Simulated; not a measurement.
# Te3Mo2S: the cost of one run

Program: an electronic-structure code. Level of theory: DFT PBE, scalar-relativistic, plane waves, PAW. These are calculated values, not measurements.

## 1. Starting point

Symmetry: P3m1, No. 156, trigonal system. Conventional cell: a = 3.452 Å, b = 3.452 Å, c = 39.553 Å, α = 90.00°, β = 90.00°, γ = 120.00°. Around Te (site symmetry 3m) lie 3 Mo at 2.72 Å. Around Mo (site symmetry 3m) lie 6 Te at 2.72 Å. Only part of the 12 independent sites is listed.

Structure file:

```cif
data_structure
_symmetry_space_group_name_H-M 'P3m1'
_symmetry_Int_Tables_number 156
_cell_length_a 3.4518
_cell_length_b 3.4518
_cell_length_c 39.5533
_cell_angle_alpha 90.000
_cell_angle_beta 90.000
_cell_angle_gamma 120.000
_cell_volume 408.13
loop_
_atom_site_label
_atom_site_type_symbol
_atom_site_symmetry_multiplicity
_atom_site_Wyckoff_symbol
_atom_site_fract_x
_atom_site_fract_y
_atom_site_fract_z
_atom_site_occupancy
Te1 Te 1 b 0.33333 0.66667 0.70460 1
Te2 Te 1 c 0.66667 0.33333 0.04728 1
Te3 Te 1 c 0.66667 0.33333 0.42249 1
Te4 Te 1 c 0.66667 0.33333 0.14080 1
Te5 Te 1 c 0.66667 0.33333 0.51605 1
Te6 Te 1 b 0.33333 0.66667 0.61107 1
Mo1 Mo 1 b 0.33333 0.66667 0.09405 1
Mo2 Mo 1 b 0.33333 0.66667 0.46925 1
Mo3 Mo 1 c 0.66667 0.33333 0.28179 1
Mo4 Mo 1 c 0.66667 0.33333 0.65785 1
S1 S 1 b 0.33333 0.66667 0.31944 1
S2 S 1 b 0.33333 0.66667 0.24408 1
```

The start is a polymorph listed in a database, not an invented cell.

## 2. A first look at the guess

input.yaml

```yaml
crystal:
  lattice:
    - [3.45176954, 0.0, 0.0]
    - [-1.72588477, 2.98932011, 0.0]
    - [0.0, 0.0, 39.55331421]
  atoms:
    - { symbol: Te, position: [0.33333333, 0.66666667, 0.70459902] }
    - { symbol: Te, position: [0.66666667, 0.33333333, 0.04728] }
    - { symbol: Te, position: [0.66666667, 0.33333333, 0.42249] }
    - { symbol: Te, position: [0.66666667, 0.33333333, 0.14080299] }
    - { symbol: Te, position: [0.66666667, 0.33333333, 0.51604998] }
    - { symbol: Te, position: [0.33333333, 0.66666667, 0.61106598] }
    - { symbol: Mo, position: [0.33333333, 0.66666667, 0.094045], spin: 1.0 }
    - { symbol: Mo, position: [0.33333333, 0.66666667, 0.46925101], spin: 1.0 }
    - { symbol: Mo, position: [0.66666667, 0.33333333, 0.28179401], spin: 1.0 }
    - { symbol: Mo, position: [0.66666667, 0.33333333, 0.65785098], spin: 1.0 }
    - { symbol: S, position: [0.33333333, 0.66666667, 0.319437] }
    - { symbol: S, position: [0.33333333, 0.66666667, 0.244082] }
basis:
  ecutwfc: 420
kpoints:
  mp_grid: { grid: [6, 6, 1] }
hamiltonian:
  xc: pbe
scf:
  occupations: { method: gaussian, width: 0.1 }
  lower_state_search: "off"
output:
  forces: true
  stress: true
  eigenvalues: true
  populations: true
magnetization:
  spin_polarized: true
```

On the command line:

```bash
> dft run input.yaml --threads 4 --pin off --max-ram 8192MiB --backend cpu --events-out ev --progress --plain --runs-dir out
```

What time and memory should one allow on 4 threads of AMD EPYC 7R43 (Zen 3), shared host?

About 43 s, with a peak of 1.4 GiB.
